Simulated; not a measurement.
# Ti2Co: convergence and cost, part 2 of 2

The task, for Ti2Co: sweep the k-point mesh shifted by half a step.

DFT PBEsol, scalar-relativistic, plane waves, PAW. The steps go on from the part before.

## 5. K-point mesh shifted by half a step: 8×8×8

Contents of input.yaml:

```yaml
crystal:
  lattice:
    - [0.0, 3.365, 3.365]
    - [3.365, 0.0, 3.365]
    - [3.365, 3.365, 0.0]
  atoms:
    - { symbol: Ti, position: [0.125, 0.125, 0.125] }
    - { symbol: Ti, position: [0.625, 0.125, 0.125] }
    - { symbol: Ti, position: [0.125, 0.125, 0.625] }
    - { symbol: Ti, position: [0.125, 0.625, 0.125] }
    - { symbol: Co, position: [0.5, 0.5, 0.5], spin: 0.59 }
    - { symbol: Co, position: [0.75, 0.75, 0.75], spin: 0.59 }
basis:
  ecutwfc: 420
kpoints:
  mp_grid: { grid: [8, 8, 8], shift: [0.5, 0.5, 0.5] }
hamiltonian:
  xc: pbesol
scf:
  occupations: { method: gaussian, width: 0.1 }
output:
  forces: true
  stress: true
  eigenvalues: true
  populations: true
magnetization:
  spin_polarized: true
```

On the command line:

```console
> dft run input.yaml --threads 1 --pin off --max-ram 2560MiB --backend cpu --events-out ev --progress --plain --runs-dir out
```

Standard output:

```text
Warning: crystal.symmetry: narrowed to the stabiliser of the k-point mesh — unitary ops 48 → 12; excluded 36 operations that carry a point of the 8×8×8 mesh (shift [0.5, 0.5, 0.5]) off the mesh (the run samples exactly the mesh kpoints.mp_grid names, as under crystal.symmetry.detect: false, and its converged state has the mesh's symmetry, not the crystal's; ε∞, the Born charges and the force constants of a linear response (`dielectric:` by the response, `phonons.method: dfpt`) are averaged over those of the crystal's operations that the state keeps within a tolerance, where `mesh_tensors`, `unaveraged_element` or `gamma_mean_max_change_ev_ang2` stands beside them; a row that `dielectric.field_direction` solves alone is averaged likewise, with nothing beside; a Γ-centred mesh of equal divisions is mapped onto itself by every operation and keeps the whole group, as does a half-shifted one under kpoints.further_shifts: images)
Warning: RAYON_NUM_THREADS=1 ignored (pool sized by the plan → 1); use --threads N
Engine: dft, x86_64-unknown-linux-gnu
Pseudopotentials: kind: paw
Pseudopotential: Ti, paw, valence charge 12, recommended cutoff 420 eV (normal), Ti.paw
Pseudopotential: Co, paw, valence charge 17, recommended cutoff 420 eV (normal), Co.paw
Functional definition: PBEsol
  exchange = pbesol_x
  correlation = pbesol_c
Crystal: 6 atoms, lattice volume = 76.205 Å³
Basis set: ecut = 420 eV, 1459 PW (Γ), exchange–correlation on 64×64×64 points (8 copies of the dense FFT grid, shifted against one another)
Bands: 50, of which v1, the nominal top of the filled ones, is band 41 counted from 1 (40 counted from 0)
Symmetry: 12 space group operations
k-points: 60 of 512
Non-local potential: Ti, projectors of the file, l = 0: 3, l = 1: 2, l = 2: 3, l = 3: 1
Non-local potential: Co, projectors of the file, l = 0: 3, l = 1: 2, l = 2: 3, l = 3: 1
PAW form: soft (Blöchl's): semilocal exchange-correlation on the pseudo side does not see the compensation charge
PAW frozen core: Ti, regenerated for the run's functional, and the local potential with it (the file was generated under x = pbe(κ = 0.804, μ = 0.2195149727645171), c = pbe(β = 0.06672455060314922))
PAW frozen core: Co, regenerated for the run's functional, and the local potential with it (the file was generated under x = pbe(κ = 0.804, μ = 0.2195149727645171), c = pbe(β = 0.06672455060314922))
PAW one-centre angular grid: Ti, 590 points (default); XC on 64 Gauss nodes
PAW one-centre angular grid: Co, 590 points (default); XC on 64 Gauss nodes
Initial density: superposition of atomic densities (chi_scale 0.1, normalization cell)
Starting moments: Σ|m| = 1.18 μB on 2 of 6 sites
Initial wavefunctions: pseudopotential atomic-orbital guess
Functional: x = pbesol(κ = 0.804, μ = 0.12345679012345678), c = pbesol(β = 0.046)
SCF iter   1: F=—  HF=-20082.044827 eV  |F-HF|=—  |Δ(HF+E_count)|=         —  Δρ=1.56e-1 (↑3.24e-2 ↓1.56e-1)  dr2=2.38e1  dr2_m=3.26e0  M=2.698 μB ∫|m|=3.099 μB  β_m=0.30  ethr=3.10e-3  ⟨swp⟩=4.5  Hψ=19641  notcnv=0  defer=1
Mixer restart at iter 1: flushing history
preconditioner: auto → Kerker (q_TF=auto, 2.762 Å⁻¹)  [metal: Δε(μ)=0.006 eV  Ē_g=3.613 eV  σ=0.100 eV  W_gap=0.04  n_scr=26 (ndim 8)  ℏωp=24.8 eV  f_vac=0.000  D(μ)=5.87/eV (n_scr^D=58)]
spin=Collinear: Kerker preconditioning applied to the charge; magnetization (m = ρ↑ − ρ↓) channel mixes plain (no charge-response kernel on spin).
SCF iter   2: F=—  HF=-20077.698396 eV  |F-HF|=—  |Δ(HF+E_count)|=    4.35e0  Δρ=5.59e-2 (↑5.59e-2 ↓5.11e-2)  dr2=2.05e0  dr2_m=1.68e0  M=2.495 μB ∫|m|=3.088 μB  β_m=0.35  ethr=3.10e-3  ⟨swp⟩=3.0  Hψ=13307  notcnv=0  defer=269
SCF iter   3: F=—  HF=-20077.609111 eV  |F-HF|=—  |Δ(HF+E_count)|=   8.93e-2  Δρ=2.44e-2 (↑2.44e-2 ↓1.78e-2)  dr2=6.47e-1  dr2_m=1.86e-1  M=2.147 μB ∫|m|=2.806 μB  β_m=0.45  ethr=2.50e-3  ⟨swp⟩=2.4  Hψ=9332  notcnv=0  defer=265
SCF iter   4: F=—  HF=-20078.061759 eV  |F-HF|=—  |Δ(HF+E_count)|=   4.53e-1  Δρ=3.27e-2 (↑7.94e-3 ↓3.27e-2)  dr2=5.81e-1  dr2_m=2.29e-1  M=1.542 μB ∫|m|=2.218 μB  β_m=0.41  ethr=7.89e-4  ⟨swp⟩=2.1  Hψ=8739  notcnv=0  defer=268
SCF iter   5: F=—  HF=-20078.432630 eV  |F-HF|=—  |Δ(HF+E_count)|=   3.71e-1  Δρ=7.47e-3 (↑7.47e-3 ↓6.01e-3)  dr2=8.96e-2  dr2_m=1.39e-2  M=1.480 μB ∫|m|=2.030 μB  β_m=0.58  ethr=7.08e-4  ⟨swp⟩=2.1  Hψ=8859  notcnv=0  defer=265
SCF iter   6: F=—  HF=-20078.606270 eV  |F-HF|=—  |Δ(HF+E_count)|=   1.74e-1  Δρ=4.83e-3 (↑4.46e-3 ↓4.83e-3)  dr2=8.45e-2  dr2_m=7.10e-4  M=1.212 μB ∫|m|=1.586 μB  β_m=0.45  ethr=1.09e-4  ⟨swp⟩=2.7  Hψ=11791  notcnv=0  defer=274
SCF iter   7: F=—  HF=-20078.604547 eV  |F-HF|=—  |Δ(HF+E_count)|=   1.72e-3  Δρ=1.42e-3 (↑1.19e-3 ↓1.42e-3)  dr2=3.24e-3  dr2_m=5.99e-4  M=1.124 μB ∫|m|=1.465 μB  β_m=0.73  ethr=1.03e-4  ⟨swp⟩=2.0  Hψ=8077  notcnv=0  defer=274
SCF iter   8: F=—  HF=-20078.605553 eV  |F-HF|=—  |Δ(HF+E_count)|=   1.01e-3  Δρ=9.91e-4 (↑9.91e-4 ↓5.64e-4)  dr2=7.66e-4  dr2_m=1.44e-4  M=1.114 μB ∫|m|=1.414 μB  β_m=0.86  ethr=3.95e-6  ⟨swp⟩=2.0  Hψ=8090  notcnv=0  defer=274
SCF iter   9: F=—  HF=-20078.605856 eV  |F-HF|=—  |Δ(HF+E_count)|=   3.03e-4  Δρ=4.61e-4 (↑4.61e-4 ↓1.89e-4)  dr2=1.34e-4  dr2_m=4.36e-5  M=1.136 μB ∫|m|=1.422 μB  β_m=0.93  ethr=9.35e-7  ⟨swp⟩=2.0  Hψ=7732  notcnv=0  defer=274
SCF iter  10: F=—  HF=-20078.605901 eV  |F-HF|=—  |Δ(HF+E_count)|=   4.42e-5  Δρ=2.57e-4 (↑1.00e-4 ↓2.57e-4)  dr2=1.49e-5  dr2_m=2.15e-5  M=1.144 μB ∫|m|=1.420 μB  β_m=0.97  ethr=1.64e-7  ⟨swp⟩=2.0  Hψ=9315  notcnv=0  defer=274
SCF iter  11: F=—  HF=-20078.605908 eV  |F-HF|=—  |Δ(HF+E_count)|=   7.09e-6  Δρ=8.37e-5 (↑4.50e-5 ↓8.37e-5)  dr2=1.22e-5  dr2_m=4.74e-7  M=1.148 μB ∫|m|=1.418 μB  β_m=0.98  ethr=1.82e-8  ⟨swp⟩=2.0  Hψ=9408  notcnv=0  defer=274
SCF iter  12: F=—  HF=-20078.605908 eV  |F-HF|=—  |Δ(HF+E_count)|=   4.44e-7  Δρ=3.74e-5 (↑3.65e-5 ↓3.74e-5)  dr2=2.85e-6  dr2_m=6.07e-9  M=1.148 μB ∫|m|=1.418 μB  β_m=0.71  ethr=1.49e-8  ⟨swp⟩=1.5  Hψ=6197  notcnv=0  defer=274
SCF iter  13: F=—  HF=-20078.605908 eV  |F-HF|=—  |Δ(HF+E_count)|=   2.95e-7  Δρ=1.11e-5 (↑3.58e-6 ↓1.11e-5)  dr2=1.30e-7  dr2_m=1.74e-8  M=1.148 μB ∫|m|=1.417 μB  β_m=0.85  ethr=3.48e-9  ⟨swp⟩=2.0  Hψ=7583  notcnv=0  defer=274
SCF iter  14: F=—  HF=-20078.605908 eV  |F-HF|=—  |Δ(HF+E_count)|=  9.97e-10  Δρ=6.04e-6 (↑5.09e-7 ↓6.04e-6)  dr2=2.50e-8  dr2_m=6.14e-9  M=1.148 μB ∫|m|=1.417 μB  β_m=0.88  ethr=1.58e-10  ⟨swp⟩=2.0  Hψ=7852  notcnv=0  defer=274
SCF iter  15: F=—  HF=-20078.605908 eV  |F-HF|=—  |Δ(HF+E_count)|=  9.13e-10  Δρ=2.76e-6 (↑1.40e-6 ↓2.76e-6)  dr2=9.22e-9  dr2_m=1.58e-9  M=1.148 μB ∫|m|=1.417 μB  β_m=0.69  ethr=3.05e-11  ⟨swp⟩=1.9  Hψ=7279  notcnv=0  defer=274
SCF iter  16: F=-20078.605908 eV  HF=-20078.605908 eV  |F-HF|=7.28e-12  |Δ(HF+E_count)|=  6.08e-10  Δρ=4.18e-7 (↑4.18e-7 ↓2.32e-7)  dr2=6.84e-11  dr2_m=5.99e-11  M=1.148 μB ∫|m|=1.417 μB  ethr=1.12e-11  ⟨swp⟩=7.2  Hψ=17487  notcnv=0
SCF 1 converged in 16 iterations: F = -20078.605908 eV  dr2 = 6.84e-11
SCF converged after 16 iterations
Magnetization: 1.1483 μB (41.5741 up, 40.4259 down)
Absolute magnetization: 1.4327 μB (∫|ρ↑−ρ↓|, with the PAW one-centre terms)
Spin contamination: 0.0654 ħ² per cell (⟨S²⟩ above its minimum at these occupations)
Per-site moments (μB) at R_I (Å): [(0.03591210223066515, 0.981508406460752), (0.03519310582049278, 0.981508406460752), (0.03519310582049284, 0.981508406460752), (0.035193105820492364, 0.981508406460752), (0.5367564865315404, 1.1509206245156731), (0.5367564865315404, 1.1509206245156731)]
Free energy (F): -20078.605908 eV
Harris-Foulkes:  -20078.605908 eV  (|F-HF|=7.28e-12)
Internal energy: -20078.561129 eV  (E = F + TS)
E sigma→0 (E₀):  -20078.583519 eV
Entropy (-TS):   -0.044778 eV (-7.463 meV/atom)
Fermi energy:    17.063698 eV
--- Per-component energies (eV) ---
  E_band       = -937.616073
  E_kinetic    = 2032.346417
  E_local      = -8945.202788  (includes V_loc(G=0)·N_el)
  E_nonlocal   = 952.900387
  E_hartree    = 3797.532363
  E_xc         = -711.519543
  E_vxc        = -907.427302  (∫ρ·V_xc dr)
  E_paw        = -7060.746309  (= ΣΔE_a)
  E_vpaw       = -1665.298689  (= ΣTr[D̂ρ^β])
  E_aug_tail   = 0.000560  (compensation charges beyond the density's cutoff)
  E_ewald      = -10144.806592
  E_core_change = 0.934376  (= ΣΔE_core)
  E_smearing   = -0.044778  (= −TS)
  E_closure    = 0.000000  (closes the sum)
  Σ components = -20078.605908   (vs F -20078.605908, Δ=0.00e0)
--- Forces (eV/Å), atoms counted from 1 ---
  atom   1  Ti     0.00000000     0.00000000     0.00000000
  atom   2  Ti     0.00000000     0.00000000    -0.00000000
  atom   3  Ti     0.00000000    -0.00000000     0.00000000
  atom   4  Ti     0.00000000     0.00000000     0.00000000
  atom   5  Co    -0.00123094    -0.00123094    -0.00123094
  atom   6  Co     0.00123094     0.00123094     0.00123094
  max |Σ_I F_I| component: 1.73e-18 eV/Å
--- Stress (GPa, compression-positive) ---
       16.028742      -0.055762      -0.055762
       -0.055762      16.028742      -0.055762
       -0.055762      -0.055762      16.028742
  P = ⅓ Tr σ = 16.0287 GPa (160.287 kbar)
--- Band table (eV; the first three rows and the last of 120) ---
  k-point 0 ↑: bands = ["-77.4446", "-77.4407", "-40.8443", "-40.8420", "-40.8420", "-40.8286", "-40.8261", "-40.8261", "-38.9606", "-38.2387", "-38.2387", "-38.2376", "-17.1568", "-15.7105", "-15.7057", "-15.7057", "-15.2370", "-15.2370", "-14.1648", "-14.1648", "-14.1572", "-13.9458", "-13.9278", "-13.9278", "10.5575", "12.7319", "14.3819", "14.3819", "14.3842", "14.6579", "14.7468", "14.7468", "15.3544", "15.3544", "15.7745", "15.7745", "15.7891", "15.8757", "15.8757", "16.9571", "16.9668", "16.9668", "17.0036", "17.0036", "21.0246", "21.0246", "21.0424", "21.0730", "21.2276", "21.2276"]
  k-point 1 ↑: bands = ["-77.4445", "-77.4409", "-40.8445", "-40.8422", "-40.8421", "-40.8287", "-40.8262", "-40.8259", "-38.9347", "-38.2707", "-38.2389", "-38.2348", "-17.0646", "-15.6952", "-15.6675", "-15.6520", "-15.2272", "-15.2036", "-14.2428", "-14.2040", "-14.1630", "-14.0750", "-13.9554", "-13.9394", "10.8028", "12.9496", "14.3911", "14.4159", "14.4409", "14.4916", "14.7809", "14.8908", "15.3731", "15.4296", "15.7481", "15.8166", "15.8721", "15.9179", "15.9564", "16.9227", "16.9421", "16.9428", "17.0713", "17.1599", "20.3072", "20.4105", "20.5077", "20.8284", "21.0328", "21.0414"]
  k-point 2 ↑: bands = ["-77.4442", "-77.4412", "-40.8451", "-40.8427", "-40.8422", "-40.8287", "-40.8263", "-40.8254", "-38.8769", "-38.3353", "-38.2393", "-38.2343", "-16.8702", "-15.6327", "-15.5845", "-15.5642", "-15.1725", "-15.1154", "-14.4658", "-14.3413", "-14.3374", "-14.1630", "-13.9765", "-13.9592", "11.3828", "13.3579", "13.9763", "14.5115", "14.5573", "14.6345", "14.9545", "15.1337", "15.3927", "15.4426", "15.8194", "15.8985", "15.9007", "16.0677", "16.1530", "16.8408", "16.8511", "16.8701", "17.4135", "17.5257", "19.1948", "19.5485", "19.6796", "20.0127", "20.7218", "20.8244"]
  k-point 59 ↓: bands = ["-76.8199", "-76.8181", "-40.2369", "-40.2349", "-40.2321", "-40.2196", "-40.2155", "-40.2150", "-38.7373", "-38.4045", "-38.2048", "-38.2042", "-16.5077", "-15.4989", "-15.4316", "-15.2215", "-15.1176", "-14.9103", "-14.7794", "-14.6484", "-14.6427", "-14.1711", "-14.0032", "-13.9418", "12.8254", "13.2655", "13.7520", "14.8984", "14.9302", "14.9981", "15.5543", "15.6114", "15.7398", "15.7493", "16.2848", "16.3983", "16.5546", "16.7417", "16.8002", "16.9032", "16.9657", "16.9691", "17.9952", "18.2968", "18.3308", "18.5462", "18.8218", "19.4332", "20.0418", "20.2017"]
--- Löwdin populations: 6 sites ---
  site symbol       q [e]    m [muB]
     0     Ti     11.9713     0.0269
     1     Ti     11.9694     0.0258
     2     Ti     11.9694     0.0258
     3     Ti     11.9694     0.0258
     4     Co     16.6785     0.5401
     5     Co     16.6785     0.5401
  spilling = 0.009311 (of n_electrons = 82.000000)
```

Run time: 55 s. Hardware: 1 thread of Intel Xeon Platinum 8259CL at 2.50GHz (Skylake/Cascade Lake), shared host; peak memory 0.68 GiB.

Result: -3346.4306 eV/atom at zero smearing, pressure 16.03 GPa, largest force 0.002 eV/Å and no gap on the mesh. Site moments in spheres: Co +0.54 (×2) μB; cell moment 1.15 μB. The log warns that the mesh lowers the symmetry.

## 6. Summary: the k-point mesh shifted by half a step

Energies are per atom, extrapolated to zero smearing, and count from the base run (10×10×10 mesh through Γ, Gaussian smearing of 0.1 eV). Pressure is positive in compression.

| shifted mesh | ΔE (meV/atom) | pressure (GPa) | largest change of a force component (eV/Å) | cell moment (μB) | irreducible points | SCF cycles | CPU time |
| --- | --- | --- | --- | --- | --- | --- | --- |
| 4×4×4 | 1.91 | 16.18 | 0.011 | 1.31 | 10 | 16 | 12 s |
| 6×6×6 | 0.22 | 16.00 | 0.011 | 1.06 | 28 | 17 | 32 s |
| 8×8×8 | 0.24 | 16.03 | 0.001 | 1.15 | 60 | 16 | 55 s |

CPU times come from a shared host, so they are rough.

## 7. Results

What follows sums up all 2 parts.

```
                                                 quantity                   value
largest energy shift, k-point mesh shifted by half a step  1.91 meV/atom at 4×4×4
```

In words: The densest shifted mesh lands 0.24 meV/atom from the base run. The shift lowers the symmetry that the mesh keeps. The cell's moment varies from 1.06 to 1.31 μB over the series. The listed cell is far from this method's equilibrium (16.0 GPa, forces up to 0.00 eV/Å), so its values are not those of the relaxed crystal.
